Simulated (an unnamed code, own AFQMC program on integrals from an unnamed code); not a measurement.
# TiSiCNH8O (doublet): AFQMC on the coupled-cluster ladder as a fragment species, def2-SVP

Aim: compute TiSiCNH8O (doublet) with auxiliary-field quantum Monte Carlo on the same integrals as coupled cluster, and set the energies side by side.

Computed with the unnamed code, Gaussian basis, and an in-house AFQMC program on its integrals; all values are calculated. Level: def2-SVP, frozen cores.

The runs, in order: PBE (unrestricted); CCSD(T) on UHF; r2SCAN (unrestricted); PBE0 (unrestricted); B3LYP (unrestricted); CCSD(T) on UHF; wB97M-V (unrestricted); MP2 on UHF; PBE (unrestricted); B2PLYP (unrestricted); r2SCAN (unrestricted); PBE0 (unrestricted); B3LYP (unrestricted); wB97M-V (unrestricted); B2PLYP (unrestricted); Phaseless AFQMC, CISD trial on UHF.

18 further runs of the same task are left out: 3 that didn't finish, 15 set aside as unsound or not needed.

## 1. The geometry

The geometry is a PBE0/def2-SVP stationary point (not a proven minimum).

13 atoms, charge 0, spin multiplicity 2.

Atoms are counted from 1 here; the program's logs count them from 0.

Bond lengths: C1–Ti2 2.100 Å, C1–H6 1.105 Å, C1–H7 1.103 Å, C1–H8 1.107 Å, Ti2–N3 1.879 Å, Ti2–O4 1.807 Å, N3–H9 1.018 Å, N3–H10 1.019 Å, O4–Si5 1.656 Å, Si5–H11 1.495 Å, Si5–H12 1.495 Å, Si5–H13 1.495 Å. Angles: Ti2–C1–H6 110.7°, Ti2–C1–H7 112.9°, Ti2–C1–H8 109.3°, H6–C1–H7 108.4°, H6–C1–H8 107.7°, H7–C1–H8 107.8°, C1–Ti2–N3 117.9°, C1–Ti2–O4 119.9°, N3–Ti2–O4 122.1°, Ti2–N3–H9 127.8°, Ti2–N3–H10 123.7°, H9–N3–H10 108.5°, Ti2–O4–Si5 176.4°, O4–Si5–H11 110.2°, O4–Si5–H12 110.2°, O4–Si5–H13 110.6°, H11–Si5–H12 108.6°, H11–Si5–H13 108.6° and more.

## 2. PBE (unrestricted)

in.yaml reads:

```yaml
crystal:
  periodic: [false, false, false]
  atoms:
    - {symbol: C, position_ang: [0.416282, -1.424470, 1.944297]}
    - {symbol: Ti, position_ang: [0.516410, 0.212289, 0.632808]}
    - {symbol: N, position_ang: [2.207399, 0.948642, 0.273110]}
    - {symbol: O, position_ang: [-0.983207, 0.809508, -0.180385]}
    - {symbol: Si, position_ang: [-2.407015, 1.272442, -0.887735]}
    - {symbol: H, position_ang: [1.348118, -2.017340, 1.900355]}
    - {symbol: H, position_ang: [-0.432881, -2.095264, 1.729117]}
    - {symbol: H, position_ang: [0.300789, -1.055967, 2.981599]}
    - {symbol: H, position_ang: [2.430965, 1.727672, -0.342069]}
    - {symbol: H, position_ang: [3.075419, 0.591403, 0.670892]}
    - {symbol: H, position_ang: [-2.389472, 0.946163, -2.346695]}
    - {symbol: H, position_ang: [-2.606509, 2.746133, -0.731722]}
    - {symbol: H, position_ang: [-3.563698, 0.567290, -0.254973]}
basis:
  gaussian: {orbitals: def2-SVP}
magnetization: {spin_polarized: true, initial_magnetization: 1}
hamiltonian: {xc: {name: PBE}}
output: {orbitals: {seedname: orbitals}}
```

The run is started by

```sh
> dft run in.yaml --threads 1 --pin off --events-out ev --progress --plain --max-ram 5120MiB --backend cpu
```

The log of the run:

```text
Functional definition: PBE
  name "PBE"
  cite "Perdew, Burke & Ernzerhof, Phys. Rev. Lett. 77, 3865 (1996) doi:10.1103/PhysRevLett.77.3865"
  parent pbe
  parameter kappa = 0.804
  parameter beta = 0.06672455060314922
  exchange = pbe_x(kappa = kappa, mu = beta*pi^2/3)
  correlation = pbe_c(beta = beta)
1513 factors; their error is unknown
mean field evaluation 1: about -35652.8660 eV, gradient 7.2e1 eV
mean field evaluation 2: about -35402.9413 eV, gradient 2.5e2 eV
mean field evaluation 4: about -35547.7296 eV, gradient 1.7e2 eV
mean field evaluation 8: about -35675.0730 eV, gradient 3.8e-1 eV
mean field evaluation 16: about -35673.4931 eV, gradient 5.3e0 eV
mean field -35675.01626018 eV, -1311.0326661672 hartree, gradient 2.6e-5 eV, S^2 0.755014; 3 other end points of the search recorded, 0 dependent functions left out
reference -35675.01636100 eV, -1311.0326698723 hartree; 33, 32 occupied and 98, 99 virtual orbitals, 1513 factors
Total energy: -35675.01636100 eV, -1311.0326698723 hartree
```

It took 11 s on 1 thread of AMD EPYC 7R13 (Zen 3), shared host; peak memory 5.2 GiB.

From the report: ⟨S²⟩ of the determinant 0.755 (pure doublet: 0.75).

## 3. CCSD(T) on UHF

in.yaml, as its differences from that of step 2:

```diff
@@ -19,3 +19,2 @@
 magnetization: {spin_polarized: true, initial_magnetization: 1}
-hamiltonian: {xc: {name: PBE}}
-output: {orbitals: {seedname: orbitals}}
+correlation: {method: ccsd_t, electrons: outside_noble_gas, hamiltonian_folder: ham}
```

The run is started by

```sh
> dft run in.yaml --threads 1 --pin off --events-out ev --progress --plain --max-ram 15360MiB --backend cuda --devices 0, --max-vram 18GiB
```

The log of the run, shortened:

```text
Functional definition: HF
  name "HF"
  cite "Fock, Z. Phys. 61, 126 (1930) doi:10.1007/BF01340294"
  parent pbe
[...]
1346 factors; integrals over basis functions are off by at most 1.2e-3 eV
[...]
mean field -35618.94584041 eV, -1308.9721162466 hartree, gradient 5.4e-6 eV, S^2 0.760004; 12 other end points of the search recorded, 0 dependent functions left out
determinant -35618.94584041 eV, -1308.9721162466 hartree, with singles and doubles -35639.24760239 eV, -1309.7181922383 hartree
determinant -35618.68006854 eV, -1308.9623493102 hartree, with singles and doubles -35638.82878025 eV, -1309.7028008083 hartree
determinant -35618.10017808 eV, -1308.9410387291 hartree, with singles and doubles -35638.14793841 eV, -1309.6777803323 hartree
determinant -35616.61314318 eV, -1308.8863912043 hartree, with singles and doubles -35636.79543693 eV, -1309.6280768198 hartree
determinant -35615.60088941 eV, -1308.8491915646 hartree, with singles and doubles -35635.19457948 eV, -1309.5692463934 hartree
determinant -35618.94584041 eV, -1308.9721162466 hartree, with singles and doubles -35639.25414235 eV, -1309.7184325773 hartree
determinant -35618.68006854 eV, -1308.9623493102 hartree, with singles and doubles -35638.83061555 eV, -1309.7028682545 hartree
17 core orbitals not correlated: weight in the atoms' cores, before any rotation towards them, 0.990 or more for the frozen orbitals, at most 0.007 for the correlated occupied ones
reference -35618.94584041 eV, -1308.9721162466 hartree; 16, 15 occupied and 98, 99 virtual orbitals, 1346 factors
second order -18.76818344 eV of doubles, -0.00000000 eV of singles
cycle   1  -20.30829400 eV  change    7.9e-6 eV  update   6.1e-6
perturbative correction -0.65839031 eV, -0.0241953977 hartree
Total energy: -35639.91252473 eV, -1309.7426276834 hartree
```

Run time: 29 s. Hardware: 1 × NVIDIA H100 80GB HBM3 with 1 thread of AMD EPYC 7R13 (Zen 3), shared host; peak host memory 5.2 GiB.

From the report: ⟨S²⟩ of the determinant 0.760 (pure doublet: 0.75); correlation -20.9667 eV; T1 0.023; largest double amplitude 0.04.

This run also writes the integrals to the folder ham.

## 4. r2SCAN (unrestricted)

in.yaml, as its differences from that of step 3:

```diff
@@ -19,2 +19,2 @@
 magnetization: {spin_polarized: true, initial_magnetization: 1}
-correlation: {method: ccsd_t, electrons: outside_noble_gas, hamiltonian_folder: ham}
+hamiltonian: {xc: {name: r2SCAN}}
```

The run is started by

```sh
> dft run in.yaml --threads 1 --pin off --events-out ev --progress --plain --max-ram 5120MiB --backend cpu
```

The log of the run:

```text
Functional definition: r2SCAN
  name "r2SCAN"
  cite "Furness, Kaplan, Ning, Perdew & Sun, J. Phys. Chem. Lett. 11, 8208 (2020) doi:10.1021/acs.jpclett.0c02405"
  cite "Furness, Kaplan, Ning, Perdew & Sun, J. Phys. Chem. Lett. 11, 9248 (2020) doi:10.1021/acs.jpclett.0c03077"
  parent r2scan
  parameter k0 = 0.174
  parameter k1 = 0.065
  parameter a1 = 4.9479
  exchange = r2scan_x(k0 = k0, k1 = k1, a1 = a1)
  correlation = r2scan_c
1513 factors; their error is unknown
mean field evaluation 1: about -35668.2088 eV, gradient 6.6e1 eV
mean field evaluation 2: about -35464.3382 eV, gradient 2.3e2 eV
mean field evaluation 4: about -35653.2626 eV, gradient 9.2e1 eV
mean field evaluation 8: about -35687.0365 eV, gradient 2.0e-1 eV
mean field evaluation 16: about -35686.1791 eV, gradient 5.6e0 eV
mean field -35686.97442888 eV, -1311.4721207613 hartree, gradient 3.2e-5 eV, S^2 0.757750; 5 other end points of the search recorded, 0 dependent functions left out
reference -35686.97446426 eV, -1311.4721220613 hartree; 33, 32 occupied and 98, 99 virtual orbitals, 1513 factors
Total energy: -35686.97446426 eV, -1311.4721220613 hartree
```

Run time: 24 s. Hardware: 1 thread of AMD EPYC 7R13 (Zen 3), shared host; peak memory 5.2 GiB.

From the report: ⟨S²⟩ of the determinant 0.758 (pure doublet: 0.75).

## 5. PBE0 (unrestricted)

in.yaml, as its differences from that of step 4:

```diff
@@ -19,2 +19,3 @@
 magnetization: {spin_polarized: true, initial_magnetization: 1}
-hamiltonian: {xc: {name: r2SCAN}}
+hamiltonian: {xc: {name: PBE0}}
+output: {orbitals: {seedname: orbitals}}
```

The command is unchanged.

The log of the run, shortened:

```text
Functional definition: PBE0
  name "PBE0"
  cite "Adamo & Barone, J. Chem. Phys. 110, 6158 (1999) doi:10.1063/1.478522"
  cite "Perdew, Burke & Ernzerhof, Phys. Rev. Lett. 77, 3865 (1996) doi:10.1103/PhysRevLett.77.3865"
  parent pbe
[...]
1346 factors; integrals over basis functions are off by at most 1.2e-3 eV
[...]
mean field -35676.62459047 eV, -1311.0917712151 hartree, gradient 1.2e-5 eV, S^2 0.756472; 4 other end points of the search recorded, 0 dependent functions left out
reference -35676.62464876 eV, -1311.0917733574 hartree; 33, 32 occupied and 98, 99 virtual orbitals, 1346 factors
Total energy: -35676.62464876 eV, -1311.0917733574 hartree
```

Wall time 22 s (1 thread of AMD EPYC 7R13 (Zen 3), shared host); peak memory 5.2 GiB.

From the report: ⟨S²⟩ of the determinant 0.756 (pure doublet: 0.75).

## 6. B3LYP (unrestricted)

in.yaml, as its differences from that of step 5:

```diff
@@ -19,3 +19,2 @@
 magnetization: {spin_polarized: true, initial_magnetization: 1}
-hamiltonian: {xc: {name: PBE0}}
-output: {orbitals: {seedname: orbitals}}
+hamiltonian: {xc: {name: B3LYP}}
```

Launched as before.

The log of the run, shortened:

```text
Functional definition: B3LYP
  name "B3LYP"
  cite "Stephens, Devlin, Chabalowski & Frisch, J. Phys. Chem. 98, 11623 (1994) doi:10.1021/j100096a001"
  cite "Becke, Phys. Rev. A 38, 3098 (1988) doi:10.1103/PhysRevA.38.3098"
  cite "Lee, Yang & Parr, Phys. Rev. B 37, 785 (1988) doi:10.1103/PhysRevB.37.785"
  cite "Vosko, Wilk & Nusair, Can. J. Phys. 58, 1200 (1980) doi:10.1139/p80-159"
[...]
1346 factors; integrals over basis functions are off by at most 1.2e-3 eV
[...]
mean field -35692.10400103 eV, -1311.6606290609 hartree, gradient 2.4e-5 eV, S^2 0.754791; 4 other end points of the search recorded, 0 dependent functions left out
reference -35692.10436970 eV, -1311.6606426092 hartree; 33, 32 occupied and 98, 99 virtual orbitals, 1346 factors
Total energy: -35692.10436970 eV, -1311.6606426092 hartree
```

Wall time 17 s (1 thread of AMD EPYC 7R13 (Zen 3), shared host); peak memory 5.2 GiB.

From the report: ⟨S²⟩ of the determinant 0.755 (pure doublet: 0.75).

## 7. CCSD(T) on UHF

in.yaml, as its differences from that of step 6:

```diff
@@ -17,4 +17,4 @@
 basis:
-  gaussian: {orbitals: def2-SVP}
+  gaussian: {orbitals: def2-TZVPP}
 magnetization: {spin_polarized: true, initial_magnetization: 1}
-hamiltonian: {xc: {name: B3LYP}}
+correlation: {method: ccsd_t, electrons: outside_noble_gas}
```

The run is started by

```sh
> dft run in.yaml --threads 1 --pin off --events-out ev --progress --plain --max-ram 15360MiB --backend cuda --devices 0, --max-vram 18GiB
```

The log of the run, shortened:

```text
Functional definition: HF
  name "HF"
  cite "Fock, Z. Phys. 61, 126 (1930) doi:10.1007/BF01340294"
  parent pbe
[...]
1875 factors; integrals over basis functions are off by at most 1.2e-3 eV
[...]
mean field -35630.64894161 eV, -1309.4021972830 hartree, gradient 2.6e-6 eV, S^2 0.759699; 11 other end points of the search recorded, 0 dependent functions left out
determinant -35630.64894161 eV, -1309.4021972830 hartree, with singles and doubles -35655.86206878 eV, -1310.3287626161 hartree
determinant -35630.35542352 eV, -1309.3914106920 hartree, with singles and doubles -35655.44473138 eV, -1310.3134257497 hartree
determinant -35629.80960571 eV, -1309.3713522576 hartree, with singles and doubles -35654.81783714 eV, -1310.2903878112 hartree
determinant -35628.31528618 eV, -1309.3164370275 hartree, with singles and doubles -35653.47605576 eV, -1310.2410782551 hartree
determinant -35627.32709422 eV, -1309.2801216430 hartree, with singles and doubles -35651.80719117 eV, -1310.1797486128 hartree
determinant -35630.64894161 eV, -1309.4021972830 hartree, with singles and doubles -35655.58467819 eV, -1310.3185687003 hartree
determinant -35630.35542352 eV, -1309.3914106920 hartree, with singles and doubles -35655.16302541 eV, -1310.3030732465 hartree
17 core orbitals not correlated: weight in the atoms' cores, before any rotation towards them, 0.989 or more for the frozen orbitals, at most 0.008 for the correlated occupied ones
reference -35630.64894161 eV, -1309.4021972830 hartree; 16, 15 occupied and 278, 279 virtual orbitals, 1875 factors
second order -23.69053564 eV of doubles, -0.00000000 eV of singles
cycle   1  -24.93573592 eV  change    6.6e-7 eV  update   5.8e-6
perturbative correction -1.07725482 eV, -0.0395883845 hartree
Total energy: -35656.66193236 eV, -1310.3581570606 hartree
```

Wall time 2 min (1 × NVIDIA H100 80GB HBM3 with 1 thread of AMD EPYC 7R13 (Zen 3), shared host); peak host memory 5.2 GiB.

From the report: ⟨S²⟩ of the determinant 0.760 (pure doublet: 0.75); correlation -26.0130 eV; T1 0.022; largest double amplitude 0.02.

## 8. wB97M-V (unrestricted)

in.yaml, as its differences from that of step 7:

```diff
@@ -17,4 +17,5 @@
 basis:
-  gaussian: {orbitals: def2-TZVPP}
+  gaussian: {orbitals: def2-SVP}
 magnetization: {spin_polarized: true, initial_magnetization: 1}
-correlation: {method: ccsd_t, electrons: outside_noble_gas}
+hamiltonian: {xc: {name: wB97M-V}}
+output: {orbitals: {seedname: orbitals}}
```

The run is started by

```sh
> dft run in.yaml --threads 1 --pin off --events-out ev --progress --plain --max-ram 5120MiB --backend cpu
```

The log of the run, shortened:

```text
Functional definition: wB97M-V
  name "wB97M-V"
  cite "Mardirossian & Head-Gordon, J. Chem. Phys. 144, 214110 (2016) doi:10.1063/1.4952647"
  cite "Becke, J. Chem. Phys. 107, 8554 (1997) doi:10.1063/1.475007"
  cite "Vydrov & Van Voorhis, J. Chem. Phys. 133, 244103 (2010) doi:10.1063/1.3521275"
  # Of w^i u^j: cxij and so on, Table III.
[...]
  gx(w, u) = 1 - cx + cx01*u + cx10*w
  gss(w, u) = css00 + css04*u^4 + css10*w + css20*w^2 + css43*w^4*u^3
  gos(w, u) = cos00 + cos10*w + (cos20 + cos21*u)*w^2 + (cos60 + cos61*u)*w^6
[...]
      + integral(e_c_pw_mod_opposite_spin*gos(b97_w_opposite, b97_u_opposite)) + vv10(b, c)
1346 factors; integrals over basis functions are off by at most 1.2e-3 eV
372 factors; integrals over basis functions are off by at most 4.9e-5 eV
[...]
mean field -35686.30276072 eV, -1311.4474374116 hartree, gradient 2.1e-5 eV, S^2 0.753260; 4 other end points of the search recorded, 0 dependent functions left out
reference -35686.30284444 eV, -1311.4474404883 hartree; 33, 32 occupied and 98, 99 virtual orbitals, 1346 factors
Total energy: -35686.30284444 eV, -1311.4474404883 hartree
```

Run time: 86 s. Hardware: 1 thread of AMD EPYC 7R13 (Zen 3), shared host; peak memory 5.2 GiB.

From the report: ⟨S²⟩ of the determinant 0.753 (pure doublet: 0.75).

## 9. MP2 on UHF

in.yaml, as its differences from that of step 8:

```diff
@@ -17,5 +17,4 @@
 basis:
-  gaussian: {orbitals: def2-SVP}
+  gaussian: {orbitals: "def2-QZVPP.json"}
 magnetization: {spin_polarized: true, initial_magnetization: 1}
-hamiltonian: {xc: {name: wB97M-V}}
-output: {orbitals: {seedname: orbitals}}
+correlation: {method: mp2, electrons: outside_noble_gas}
```

The run is started by

```sh
> dft run in.yaml --threads 1 --pin off --events-out ev --progress --plain --max-ram 15360MiB --backend cuda --devices 0, --max-vram 18GiB
```

The log of the run, shortened:

```text
Functional definition: HF
  name "HF"
  cite "Fock, Z. Phys. 61, 126 (1930) doi:10.1007/BF01340294"
  parent pbe
[...]
3474 factors; integrals over basis functions are off by at most 9.3e-4 eV
[...]
mean field -35631.56543450 eV, -1309.4358777753 hartree, gradient 2.5e-6 eV, S^2 0.759660; 7 other end points of the search recorded, 0 dependent functions left out
17 core orbitals not correlated: weight in the atoms' cores, before any rotation towards them, 0.989 or more for the frozen orbitals, at most 0.008 for the correlated occupied ones
reference -35631.56543450 eV, -1309.4358777753 hartree; 16, 15 occupied and 541, 542 virtual orbitals, 3474 factors
second order -25.31464792 eV of doubles, -0.00000000 eV of singles
Total energy: -35656.88008242 eV, -1310.3661739276 hartree
```

Run time: 28 s. Hardware: 1 × NVIDIA H100 80GB HBM3 with 1 thread of AMD EPYC 7R13 (Zen 3), shared host; peak host memory 5.2 GiB.

From the report: ⟨S²⟩ of the determinant 0.760 (pure doublet: 0.75).

## 10. PBE (unrestricted)

in.yaml, as its differences from that of step 9:

```diff
@@ -17,4 +17,5 @@
 basis:
-  gaussian: {orbitals: "def2-QZVPP.json"}
+  gaussian: {orbitals: def2-TZVP}
 magnetization: {spin_polarized: true, initial_magnetization: 1}
-correlation: {method: mp2, electrons: outside_noble_gas}
+hamiltonian: {xc: {name: PBE}}
+output: {orbitals: {seedname: orbitals}}
```

Same command.

The log of the run:

```text
Functional definition: PBE
  name "PBE"
  cite "Perdew, Burke & Ernzerhof, Phys. Rev. Lett. 77, 3865 (1996) doi:10.1103/PhysRevLett.77.3865"
  parent pbe
  parameter kappa = 0.804
  parameter beta = 0.06672455060314922
  exchange = pbe_x(kappa = kappa, mu = beta*pi^2/3)
  correlation = pbe_c(beta = beta)
1503 factors; their error is unknown
mean field evaluation 1: about -35660.5349 eV, gradient 8.1e1 eV
mean field evaluation 2: about -35481.9952 eV, gradient 2.3e2 eV
mean field evaluation 4: about -35644.7845 eV, gradient 1.1e2 eV
mean field evaluation 8: about -35686.5427 eV, gradient 5.1e-1 eV
mean field evaluation 16: about -35686.5473 eV, gradient 7.0e-5 eV
mean field evaluation 32: about -35686.4880 eV, gradient 3.4e0 eV
mean field -35686.54734710 eV, -1311.4564257952 hartree, gradient 1.7e-5 eV, S^2 0.754623; 4 other end points of the search recorded, 0 dependent functions left out
reference -35686.54741681 eV, -1311.4564283571 hartree; 33, 32 occupied and 190, 191 virtual orbitals, 1503 factors
Total energy: -35686.54741681 eV, -1311.4564283571 hartree
```

Run time: 9.5 s. Hardware: 1 × NVIDIA H100 80GB HBM3 with 1 thread of AMD EPYC 7R13 (Zen 3), shared host; peak host memory 5.2 GiB.

From the report: ⟨S²⟩ of the determinant 0.755 (pure doublet: 0.75).

## 11. B2PLYP (unrestricted)

in.yaml, as its differences from that of step 10:

```diff
@@ -17,5 +17,5 @@
 basis:
-  gaussian: {orbitals: def2-TZVP}
+  gaussian: {orbitals: def2-SVP}
 magnetization: {spin_polarized: true, initial_magnetization: 1}
-hamiltonian: {xc: {name: PBE}}
-output: {orbitals: {seedname: orbitals}}
+hamiltonian: {xc: {name: B2PLYP}}
+correlation: {electrons: outside_noble_gas}
```

The run is started by

```sh
> dft run in.yaml --threads 1 --pin off --events-out ev --progress --plain --max-ram 5120MiB --backend cpu
```

The log of the run, shortened:

```text
Functional definition: B2PLYP
  name "B2PLYP"
  cite "Grimme, J. Chem. Phys. 124, 034108 (2006) doi:10.1063/1.2148954"
  cite "Becke, Phys. Rev. A 38, 3098 (1988) doi:10.1103/PhysRevA.38.3098"
  cite "Lee, Yang & Parr, Phys. Rev. B 37, 785 (1988) doi:10.1103/PhysRevB.37.785"
[...]
1346 factors; integrals over basis functions are off by at most 1.2e-3 eV
[...]
mean field -35669.07553845 eV, -1310.8143486701 hartree, gradient 6.3e-6 eV, S^2 0.756853; 4 other end points of the search recorded, 0 dependent functions left out
17 core orbitals not correlated: weight in the atoms' cores, before any rotation towards them, 0.992 or more for the frozen orbitals, at most 0.005 for the correlated occupied ones
reference -35669.07575669 eV, -1310.8143566906 hartree; 16, 15 occupied and 98, 99 virtual orbitals, 1346 factors
second order -23.90414709 eV of doubles, -0.00000000 eV of singles
Total energy: -35675.52987641 eV, -1311.0515412153 hartree
```

Wall time 33 s (1 thread of AMD EPYC 7R13 (Zen 3), shared host); peak memory 5.2 GiB.

From the report: ⟨S²⟩ of the determinant 0.757 (pure doublet: 0.75).

## 12. r2SCAN (unrestricted)

in.yaml, as its differences from that of step 11:

```diff
@@ -17,5 +17,4 @@
 basis:
-  gaussian: {orbitals: def2-SVP}
+  gaussian: {orbitals: def2-TZVP}
 magnetization: {spin_polarized: true, initial_magnetization: 1}
-hamiltonian: {xc: {name: B2PLYP}}
-correlation: {electrons: outside_noble_gas}
+hamiltonian: {xc: {name: r2SCAN}}
```

The run is started by

```sh
> dft run in.yaml --threads 1 --pin off --events-out ev --progress --plain --max-ram 15360MiB --backend cuda --devices 0, --max-vram 18GiB
```

The log of the run, shortened:

```text
Functional definition: r2SCAN
  name "r2SCAN"
  cite "Furness, Kaplan, Ning, Perdew & Sun, J. Phys. Chem. Lett. 11, 8208 (2020) doi:10.1021/acs.jpclett.0c02405"
  cite "Furness, Kaplan, Ning, Perdew & Sun, J. Phys. Chem. Lett. 11, 9248 (2020) doi:10.1021/acs.jpclett.0c03077"
  parent r2scan
[...]
1503 factors; their error is unknown
[...]
mean field -35698.36877508 eV, -1311.8908552607 hartree, gradient 2.4e-5 eV, S^2 0.757351; 3 other end points of the search recorded, 0 dependent functions left out
reference -35698.36880027 eV, -1311.8908561864 hartree; 33, 32 occupied and 190, 191 virtual orbitals, 1503 factors
Total energy: -35698.36880027 eV, -1311.8908561864 hartree
```

Run time: 11 s. Hardware: 1 × NVIDIA H100 80GB HBM3 with 1 thread of AMD EPYC 7R13 (Zen 3), shared host; peak host memory 5.2 GiB.

From the report: ⟨S²⟩ of the determinant 0.757 (pure doublet: 0.75).

(Continued in part 2 of 2.)
